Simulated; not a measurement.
# TaN: response to strain, part 2 of 2

Aim: deform TaN (equal xx and yy strain of -2 %) and compute stress, forces and field gradients with LAPW, PAW and all-electron datasets made for the crystal.

DFT PBE; a database cell (COD). «Crystal datasets» are all-electron PAW datasets made for this crystal. Earlier steps stand in the parts before.

**5. All-electron PAW on datasets made for the crystal**

input.yaml

```yaml
crystal:
  lattice:
    - [2.987041939, 0.0, 0.0]
    - [-1.4935209695, 2.5868542013, 0.0]
    - [0.0, 0.0, 4.918]
  atoms:
    - { symbol: Ta, position: [0.0, 0.0, 0.0] }
    - { symbol: Ta, position: [0.0, 0.0, 0.5] }
    - { symbol: "N", position: [0.3333333333, 0.6666666667, 0.25] }
    - { symbol: "N", position: [0.6666666667, 0.3333333333, 0.75] }
kpoints:
  mp_grid: { grid: [9, 9, 5] }
scf:
  occupations: { method: fermi_dirac, width: 0.01 }
hamiltonian:
  xc: pbe
  pseudopotentials: { kind: all_electron, datasets: crystal }
output:
  forces: true
  stress: true
  eigenvalues: true
  efg: { contact_densities: true }
```

On the command line:

```console
$ dft run input.yaml --threads 1 --pin off --max-ram 4096MiB --backend cpu --events-out ev --progress --plain --runs-dir out
```

Log:

```text
hamiltonian.pseudopotentials.datasets: crystal makes datasets for this crystal and solves the spheres of its atoms anew in each pass: cutoff 520.0 eV, the density's 2080.0 eV; for an error of 0.50 meV an atom under PBE, 2.0 meV for the cell; an energy difference from a run of another recipe may be off by several times the error for the cell, under r2SCAN by more, where some 0.1 meV an atom stays at smaller errors; N in spheres of 0.884 Å, 5 of its electrons in bands; Ta in spheres of 1.228 Å, 27 of its electrons in bands
band count auto-derived: 43 (N_el = 64.0; filled up to band 32; 39 by the electrons, moments and atoms)
Ta: output.efg is read without spin–orbit coupling, which moves field gradients at and beside such atoms by some per cent and up to a factor of two; PAW files take it under magnetization.noncollinear and magnetization.spin_orbit
Engine: dft
Pseudopotentials: kind: all_electron
Pseudopotential: Ta, paw, valence charge 27, recommended cutoff 520 eV (normal), Koelling and Harmon's equation, gaussian nucleus
Pseudopotential: N, paw, valence charge 5, recommended cutoff 520 eV (normal), Koelling and Harmon's equation, gaussian nucleus
Functional definition: PBE
  parameter kappa = 0.804
  parameter beta = 0.06672455060314922
  exchange = pbe_x(kappa = kappa, mu = beta*pi^2/3)
  correlation = pbe_c(beta = beta)
Crystal: 4 atoms, lattice volume = 38.002 Å³
Basis set: ecut = 520 eV, 1039 PW (Γ), exchange–correlation on 48×48×80 points (8 copies of the dense FFT grid, shifted against one another)
Bands: 43, of which v1, the nominal top of the filled ones, is band 32 counted from 1 (31 counted from 0)
Symmetry: 24 space group operations
Space group: P63/mmc (ITA 194), of the structure as read, at distance tolerance 3.4e-5 Å
k-points: 36 of 405
Non-local potential: Ta, projectors of the file, l = 0: 2, l = 1: 2, l = 2: 1, l = 3: 2
Non-local potential: N, projectors of the file, l = 0: 1, l = 1: 1
PAW form: soft (Blöchl's): semilocal exchange-correlation on the pseudo side does not see the compensation charge
PAW one-centre angular grid: Ta, 590 points (default); XC on its mesh's 1785 points in the sphere
PAW one-centre angular grid: N, 110 points (default); XC on its mesh's 1915 points in the sphere
Initial density: superposition of atomic densities (neutral atoms: chi_scale 0, normalization atom)
Initial wavefunctions: pseudopotential atomic-orbital guess
Functional: x = pbe(κ = 0.804, μ = 0.2195149727645171), c = pbe(β = 0.06672455060314922)
iter 1 solved again at ethr=3.06e-2 eV; its pass at ethr=1.00e-1 eV (dr2=1.96e1 eV) is discarded
SCF iter   1: F=—  HF=-852124.149818 eV  |F-HF|=—  |Δ(HF+E_count)|=         —  Δρ=2.11e-1  dr2=1.90e1  ethr=3.06e-2  ⟨swp⟩=2.0  Hψ=7404  notcnv=0
preconditioner: auto → Kerker (q_TF=auto, 2.976 Å⁻¹)  [metal: Δε(μ)=0.010 eV  Ē_g=24.506 eV  σ=0.010 eV  W_gap=0.24  n_scr=22 (ndim 8)  ℏωp=46.7 eV  f_vac=0.000  D(μ)=4.48/eV (n_scr^D=66)]
SCF iter   2: F=—  HF=-852119.749784 eV  |F-HF|=—  |Δ(HF+E_count)|=    4.40e0  Δρ=7.37e-2  dr2=2.47e0  ethr=2.97e-2  ⟨swp⟩=3.0  Hψ=3258  notcnv=0
iter 3 solved again at ethr=3.15e-4 eV; its pass at ethr=3.86e-3 eV (dr2=2.01e-1 eV) is discarded
SCF iter   3: F=—  HF=-852119.067147 eV  |F-HF|=—  |Δ(HF+E_count)|=   6.83e-1  Δρ=3.33e-2  dr2=2.02e-1  ethr=3.15e-4  ⟨swp⟩=2.2  Hψ=6693  notcnv=0  defer=2
SCF iter   4: F=—  HF=-852119.075015 eV  |F-HF|=—  |Δ(HF+E_count)|=   7.87e-3  Δρ=1.52e-2  dr2=3.64e-2  ethr=3.15e-4  ⟨swp⟩=3.2  Hψ=3701  notcnv=0  defer=6
SCF iter   5: F=—  HF=-852119.080613 eV  |F-HF|=—  |Δ(HF+E_count)|=   5.60e-3  Δρ=3.47e-3  dr2=2.95e-3  ethr=5.69e-5  ⟨swp⟩=3.2  Hψ=3708  notcnv=0  defer=5
SCF iter   6: F=—  HF=-852119.079916 eV  |F-HF|=—  |Δ(HF+E_count)|=   6.97e-4  Δρ=1.13e-3  dr2=3.63e-4  ethr=4.61e-6  ⟨swp⟩=3.3  Hψ=3770  notcnv=0  defer=4
SCF iter   7: F=—  HF=-852119.079895 eV  |F-HF|=—  |Δ(HF+E_count)|=   2.07e-5  Δρ=3.98e-4  dr2=5.47e-5  ethr=5.67e-7  ⟨swp⟩=3.1  Hψ=3357  notcnv=0  defer=2
SCF iter   8: F=—  HF=-852119.079822 eV  |F-HF|=—  |Δ(HF+E_count)|=   7.33e-5  Δρ=1.03e-4  dr2=4.15e-6  ethr=8.55e-8  ⟨swp⟩=2.1  Hψ=3233  notcnv=0  defer=2
SCF iter   9: F=—  HF=-852119.079821 eV  |F-HF|=—  |Δ(HF+E_count)|=   1.15e-6  Δρ=2.33e-5  dr2=1.92e-7  ethr=6.48e-9  ⟨swp⟩=3.1  Hψ=3498  notcnv=0  defer=1
SCF iter  10: F=-852119.079821 eV  HF=-852119.079821 eV  |F-HF|=1.87e-8  |Δ(HF+E_count)|=   2.21e-9  Δρ=8.83e-6  dr2=3.69e-8  ethr=3.00e-10  ⟨swp⟩=2.5  Hψ=2746  notcnv=0  defer=1
SCF 1 converged in 10 iterations: F = -852119.079821 eV  dr2 = 3.69e-8
  Residual-converged pass: ⟨swp⟩=2.9  Hψ=2767  notcnv=0  max |occ|·‖R‖ = 6.7e-6 eV (tolerance 6.7e-6 eV)  dr2=3.65e-8  dr2_onsite=1.95e-8  max |Δocc| = 1.3e-10
SCF converged after 10 iterations
Free energy (F): -852119.079821 eV
Harris-Foulkes:  -852119.079821 eV  (|F-HF|=1.87e-8)
Internal energy: -852119.078734 eV  (E = F + TS)
E sigma→0 (E₀):  -852119.079277 eV
Entropy (-TS):   -0.001087 eV (-0.272 meV/atom)
Past the cutoff: the bands carry plane waves up to 1.75 times it, of which those up to 1.5 times it add -0.000248 eV an atom, each by itself; the spheres take 0.000106 eV an atom off the energy for waves past 1.75 times it
By the cutoff:   a pressure is off by up to 0.006 GPa (1.2 times the spheres' own share and the shells' term, over an atom's volume, and 0.004 GPa: a bound that held against runs at twice the plane waves)
Past the cutoffs: a stress includes 0.0012 GPa for waves and charges beyond them, in addition to the slope of what the spheres take
In the spheres:  the bands' charges fall short by 5.9e-7 e at most (sound up to 1e-3)
Fermi energy:    29.785618 eV
--- Per-component energies (eV) ---
  The terms above E_closure are by the made datasets' own strengths, without shells solved beside the bands.
--- Forces (eV/Å), atoms counted from 1 ---
  atom   1  Ta     0.00000000     0.00000000    -0.00000000
  atom   2  Ta     0.00000000     0.00000000     0.00000000
  atom   3  N     -0.00000000    -0.00000000     0.00000000
  atom   4  N     -0.00000000     0.00000000     0.00000000
  max |Σ_I F_I| component: 2.78e-17 eV/Å
--- Stress (GPa, compression-positive) ---
       47.441654      -0.000000       0.000000
       -0.000000      47.441654       0.000000
        0.000000       0.000000     143.806074
  P = ⅓ Tr σ = 79.5631 GPa (795.631 kbar)
--- PAW observables at the nuclei: V_zz in 10²¹ V/m², potentials from the cell's mean, atoms counted from 1 ---
  atom   1  Ta V_zz =   -20.267350   η = 0.0000   by run symmetry: allowed
            electrostatic potential = -14505.267913 V   contact ρ = 8150599.531386 e/Å³
  atom   2  Ta V_zz =   -20.267350   η = 0.0000   by run symmetry: allowed
            electrostatic potential = -14505.267913 V   contact ρ = 8150599.531386 e/Å³
  atom   3  N  V_zz =    +0.328515   η = 0.0000   by run symmetry: allowed
            electrostatic potential = -533.483098 V   contact ρ = 1414.039078 e/Å³
  atom   4  N  V_zz =    +0.328515   η = 0.0000   by run symmetry: allowed
            electrostatic potential = -533.483098 V   contact ρ = 1414.039078 e/Å³
--- Band table (eV; the first three rows and the last of 36) ---
  k-point 0: bands = ["-39.0214", "-38.7135", "-7.3955", "-5.3963", "-5.3963", "-5.0164", "-5.0164", "-4.3000", "9.3200", "9.4464", "9.4494", "9.4494", "9.4698", "9.4923", "9.4923", "9.5273", "9.5273", "9.5377", "9.5405", "9.6171", "9.6171", "9.6327", "10.5625", "14.2678", "19.3958", "21.8053", "21.8053", "24.4092", "26.0898", "26.1652", "26.1652", "28.0962", "28.0962", "29.1424", "29.1424", "33.0529", "34.3621", "35.0014", "35.0014"]
  k-point 1: bands = ["-38.9927", "-38.7436", "-7.1406", "-5.3611", "-5.3611", "-5.0538", "-5.0538", "-4.6490", "9.3359", "9.4362", "9.4575", "9.4575", "9.4762", "9.5019", "9.5019", "9.5203", "9.5203", "9.5380", "9.5402", "9.6029", "9.6029", "9.6065", "10.8750", "13.7700", "20.0331", "22.0667", "22.0667", "24.2234", "25.3107", "25.3107", "26.4408", "28.4303", "28.4303", "29.9789", "29.9789", "33.6673", "33.8778", "34.2382", "34.2382"]
  k-point 2: bands = ["-38.9169", "-38.8218", "-6.4406", "-5.4965", "-5.2679", "-5.2679", "-5.1505", "-5.1505", "9.3746", "9.4123", "9.4779", "9.4779", "9.4995", "9.5017", "9.5017", "9.5294", "9.5294", "9.5387", "9.5395", "9.5484", "9.5680", "9.5680", "11.6804", "12.7367", "21.4534", "22.8160", "22.8160", "23.0407", "23.9585", "23.9585", "28.3825", "29.3568", "29.3568", "30.3961", "30.3961", "31.3611", "33.9616", "33.9616", "34.9059"]
  k-point 35: bands = ["-38.8401", "-38.7473", "-6.1597", "-5.9864", "-5.9864", "-5.8139", "-5.8139", "-5.2718", "9.4389", "9.4389", "9.4737", "9.4771", "9.4972", "9.5100", "9.5100", "9.5111", "9.5116", "9.5116", "9.5345", "9.5481", "9.5481", "9.5783", "13.0792", "13.0792", "21.1726", "21.1726", "22.8076", "22.8076", "22.8741", "24.2776", "29.4253", "29.4253", "30.2291", "32.4275", "32.4275", "32.5624", "35.3214", "35.3214", "38.6565"]
```

It took 19 s on 1 thread of Arm Neoverse V2, shared host; peak memory 0.73 GiB.

This run gives: pressure 79.56 GPa; no gap; Vzz Ta1 -20.27 (η = 0.00), N3 0.33 (η = 0.00) (10²¹ V/m²).

**6. Stress and forces compared**

Stress (GPa, compression positive):

```
          method     xx     yy      zz    yz    xz    xy
            LAPW  47.44  47.44  143.81  0.00  0.00  0.00
             PAW  48.03  48.03  144.80  0.00  0.00  0.00
crystal datasets  47.44  47.44  143.81  0.00  0.00  0.00
```

```
          method  pressure (GPa)  Vzz Ta1 (10²¹ V/m²)  Vzz N3 (10²¹ V/m²)  SCF cycles, all passes
            LAPW           79.56                    –                   –                       9
             PAW           80.28               -20.83                0.33                       6
crystal datasets           79.56               -20.27                0.33                      10
```

**7. Summary of results**

The summary covers parts 1 to 2.

```
                                 quantity                                              value
                                 pressure  LAPW 79.56, PAW 80.28, crystal datasets 79.56 GPa
largest shear or deviatoric stress (LAPW)                                          64.24 GPa
```

The largest part of the stress beyond the pressure is 64.24 GPa in size, in the zz component; the atoms are carried along and not relaxed. No run of the undeformed cell stands beside it, so the pressure holds what the given cell had before the change. PAW: stress within 0.99 GPa of LAPW. Crystal datasets: stress within 0.01 GPa of LAPW. Spin-orbit coupling is left out, though the cell holds Ta; in elements this heavy it can shift bands and gaps by tenths of an eV.
